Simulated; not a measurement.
# PbSe (Fm-3m): relaxation of cell and ions from a Python script

What cell does PbSe (Fm-3m) relax to? Aim: a relaxation of cell and ions, for PbSe (Fm-3m), run from a script.

All numbers are computed with an electronic-structure code through its Python package. Level of theory: DFT PBE, plane waves, PAW.

### 1 Starting point

It takes space group Fm-3m (No. 225, cubic). The conventional cell has a = 6.121 Å, b = 6.121 Å, c = 6.121 Å, α = 90.00°, β = 90.00°, γ = 90.00°. Pb (site symmetry m-3m) has 6 Se at 3.06 Å in its first shell of neighbours. Around Se (site symmetry m-3m) lie 6 Pb at 3.06 Å.

The script holds or builds the structure itself.

### 2 The code

The input, pbse_vcrelax.py:

```python
"""Cell relaxation of PbSe."""

import itertools
import json

import dft as az
from ase import Atoms
from ase.neighborlist import neighbor_list
import matplotlib.pyplot as plt
import numpy as np
from pymatgen.core import Structure
from pymatgen.symmetry.analyzer import SpacegroupAnalyzer

def edges_and_angles(cell):
    cell = np.asarray(cell)
    a, b, c = np.linalg.norm(cell, axis=1)
    cosines = cell[1] @ cell[2] / (b * c), cell[0] @ cell[2] / (a * c), cell[0] @ cell[1] / (a * b)
    return (a, b, c, *np.degrees(np.arccos(cosines)))

system = (
    az.Lattice.fcc(6.1213)
    .space_group(225)
    .atom("Pb", [0.0, 0.0, 0.0])
    .atom("Se", [0.5, 0.0, 0.0])
    .primitive()
)

# edges free, angles fixed
calc = system.calculation()
calc = calc.functional("pbe")
calc = calc.pseudopotentials("paw")
calc = calc.basis(17 * az.Ha)
calc = calc.kpoints(6, 6, 6)
calc = calc.occupations("Fixed").relax(force_tolerance=0.02, max_steps=60, fix_cell=["angles"])
calc = calc.density()
done = calc.run(events_out="stream.ndjson")
with open("stream.ndjson") as stream:
    events = [json.loads(line) for line in stream]
steps = [e["data"] for e in events if e["event"] == "relax_step"]
data = done.report
for s in steps:
    flag = "" if s["accepted"] else "  (rejected)"
    print("step %2d  E = %.5f eV  largest force component = %.4f eV/A%s" % (s["step"], s["lagrangian_ev"], s["allowed_force_max_ev_ang"], flag))

first, last = steps[0], steps[-1]
symbols = [site.symbol for site in done.lattice.sites]
print(f"energy gained {first['lagrangian_ev'] - last['lagrangian_ev']:.4f} eV in {len(steps) - 1} steps")
for label, vectors in (("before", first["cell_ang"]), ("after", done.lattice.cell_ang)):
    print(label, "a b c (A) {:.4f} {:.4f} {:.4f}  angles {:.2f} {:.2f} {:.2f}".format(*edges_and_angles(vectors)), f" V = {abs(np.linalg.det(vectors)):.3f} A^3")
print("final stress xx yy zz (GPa, compression positive):", np.round(np.diag(data["stress_gpa"]), 3) + 0.0)

fig, (top, bottom) = plt.subplots(2, 1, sharex=True, figsize=(4.5, 4))
top.plot([s["lagrangian_ev"] - last["lagrangian_ev"] for s in steps], "o-")
top.set_ylabel("E - E(final) (eV)")
bottom.semilogy([max(s["allowed_force_max_ev_ang"], 1e-6) for s in steps], "s-")
bottom.set(xlabel="step", ylabel="largest force (eV/A)")
fig.tight_layout()
fig.savefig("relax.png", dpi=100)

change = np.array(last["positions_ang"]) @ np.linalg.inv(last["cell_ang"]) - np.array(first["positions_ang"]) @ np.linalg.inv(first["cell_ang"])
moved = np.linalg.norm(change @ np.array(last["cell_ang"]), axis=1)
print("displacement within the cell, strain taken out (A):", " ".join(f"{s}:{d:.3f}" for s, d in zip(symbols, moved)))

final = Atoms(symbols, positions=last["positions_ang"], cell=done.lattice.cell_ang, pbc=True)
i, j, d = neighbor_list("ijd", final, 4.5)
print("neighbours within 1.15 times the shortest distance of each atom (A)")
for atom in range(len(final)):
    near = [m for m in np.argsort(d) if i[m] == atom]
    shell = [m for m in near if d[m] < 1.15 * d[near[0]]]
    print(f"{symbols[atom]}{atom} ({len(shell)}):", ", ".join(f"{symbols[j[m]]} {d[m]:.3f}" for m in shell))

print(f"free energy      {data['free_energy_ev']:.5f} eV")
print(f"per atom         {data['free_energy_ev'] / len(done.lattice.sites):.5f} eV")
print(f"SCF iterations   {data['n_iterations']}  (converged: {data['converged']})")

# valence electrons inside a sphere about each atom
rho = done.density()
total = sum(channel.density_e_per_ang3 for channel in rho.channels[:2])
grid_cell = np.asarray(rho.fft_grid_basis) @ done.lattice.cell_ang
mesh = np.stack(np.meshgrid(*[np.arange(n) / n for n in rho.dims], indexing="ij"), axis=-1)
for site in done.lattice.sites:
    offset = mesh - site.position_ang @ np.linalg.inv(grid_cell)
    offset -= offset.round()
    distance = np.min([np.linalg.norm((offset + shift) @ grid_cell, axis=-1) for shift in itertools.product((-1, 0, 1), repeat=3)], axis=0)
    inside = [total[distance < radius].sum() * rho.cell_volume_ang3 / total.size for radius in (0.8, 1.0, 1.2)]
    print(site.symbol, "electrons within 0.8, 1.0, 1.2 A:", np.round(inside, 2))

final = Structure(done.lattice.cell_ang, [s.symbol for s in done.lattice.sites], [s.position_frac for s in done.lattice.sites])
analyser = SpacegroupAnalyzer(final, symprec=0.01)
standard = analyser.get_conventional_standard_structure()
print(analyser.get_crystal_system(), analyser.get_space_group_symbol(), len(standard), "atoms in the conventional cell")
print("a b c (A):", [round(x, 4) for x in standard.lattice.abc], " angles:", [round(x, 2) for x in standard.lattice.angles])
print(f"mass density {float(final.density):.3f} g/cm^3")
```

### 3 The calls as engine input

The engine receives this input:

```yaml
crystal:
  lattice:
    bravais: fcc
    a: 6.1213
  space_group: 225
  atoms:
    - { symbol: Pb, position: [0.0, 0.0, 0.0] }
    - { symbol: Se, position: [0.5, 0.0, 0.0] }
  reduce_to_primitive: true
basis:
  ecutwfc: 462.593566181796
kpoints:
  mp_grid:
    grid: [6, 6, 6]
hamiltonian:
  xc: pbe
  pseudopotentials:
    kind: paw
scf:
  occupations:
    method: fixed
relax:
  f_tol: 0.02
  max_steps: 60
  cell:
    fix: [angles]
output:
  write_density: true
```

### 4 Launch

Run with:

```bash
$ python pbse_vcrelax.py
```

Log:

```text
step  1  E = -17376.60671 eV  largest force component = 0.0000 eV/A
step  2  E = -17376.62208 eV  largest force component = 0.0000 eV/A
step  3  E = -17376.62584 eV  largest force component = 0.0000 eV/A
step  4  E = -17376.62586 eV  largest force component = 0.0000 eV/A
step  5  E = -17376.62604 eV  largest force component = 0.0000 eV/A
energy gained 0.0193 eV in 4 steps
before a b c (A) 4.3284 4.3284 4.3284  angles 60.00 60.00 60.00  V = 57.342 A^3
after a b c (A) 4.3953 4.3953 4.3953  angles 60.00 60.00 60.00  V = 60.042 A^3
final stress xx yy zz (GPa, compression positive): [0.005 0.005 0.005]
displacement within the cell, strain taken out (A): Pb:0.000 Se:0.000
neighbours within 1.15 times the shortest distance of each atom (A)
Pb0 (6): Se 3.108, Se 3.108, Se 3.108, Se 3.108, Se 3.108, Se 3.108
Se1 (6): Pb 3.108, Pb 3.108, Pb 3.108, Pb 3.108, Pb 3.108, Pb 3.108
free energy      -17376.62604 eV
per atom         -8688.31302 eV
SCF iterations   6  (converged: True)
Pb electrons within 0.8, 1.0, 1.2 A: [ 7.52  9.64 10.97]
Se electrons within 0.8, 1.0, 1.2 A: [11.33 12.84 14.09]
cubic Fm-3m 8 atoms in the conventional cell
a b c (A): [6.2159, 6.2159, 6.2159]  angles: [90.0, 90.0, 90.0]
mass density 7.914 g/cm^3
```

Wall time 8 s (1 thread of Arm Neoverse V1, shared host); peak memory 0.48 GiB.

### 5 What the engine kept of the run

The report of the run holds:

```csv
item,value
SCF cycles in all,25
k-points solved,16
plane waves,1363
bands,19
valence electrons,30
free energy (eV),-17376.62604
Fermi level (eV),8.264
"lowest empty less highest filled level on the mesh, by band count (eV)",0.432
pressure (GPa; positive when compressed),0.01
```

### 6 The relaxation, step by step

The steps of the relaxation:

```csv
step,E - E(step 1) (eV/cell),largest force component (eV/Å),pressure (GPa),volume (Å³)
1,0.0000,0.0000,2.39,57.34
2,-0.0154,0.0000,-0.93,61.30
3,-0.0191,0.0000,-0.07,60.14
4,-0.0192,0.0000,0.00,60.04
5,-0.0193,0.0000,0.01,60.04
```

Step 1 is the start. Step 5 repeats the geometry before it on a plane-wave basis chosen anew for that cell, so its energy need not be comparable with the rows above.

Lengths and angles in the start's conventional setting:

|  | before | after | change |
| --- | --- | --- | --- |
| a (Å) | 6.121 | 6.216 | +1.5 % |
| b (Å) | 6.121 | 6.216 | +1.5 % |
| c (Å) | 6.121 | 6.216 | +1.5 % |
| volume (Å³/atom) | 28.67 | 30.02 | +4.7 % |
| shortest distance (Å) | 3.061 | 3.108 | +1.5 % |
| space group (0.01 Å) | Fm-3m | Fm-3m | same |

The run keeps the 48 symmetry operations of the start, so it could not have lowered the symmetry.

### 7 What came out

```
                                         quantity                                                                      value
                                      free energy                                        -17376.6260 eV (-8688.3130 eV/atom)
                          moves of the relaxation                                                                          3
energy gained (ahead of the last change of basis)                                                               9.6 meV/atom
                     last largest force component                                                                0.0000 eV/Å
                        relaxed conventional cell  a = 6.216 Å, b = 6.216 Å, c = 6.216 Å, α = 90.00°, β = 90.00°, γ = 90.00°
                           space group at the end                                                                      Fm-3m
```

What this shows: Over 3 moves the cell grew by 4.7 % in volume, and the space group stayed Fm-3m. Forces vanish by symmetry, so the ions can't move, and the end may be a saddle. Under fixed occupations the level called the Fermi level is the highest filled one on the SCF mesh; off the mesh a filled band can lie a little above it. Energies along a relaxation are free energies. Rows at an unchanged volume are solved on a plane-wave basis chosen afresh for that cell, so the energy jumps there and such rows are no steps of the walk. Spin-orbit coupling, which matters for elements this heavy, is left out. Grid values close to the nuclei reflect the PAW or pseudopotential construction, not the all-electron fields.
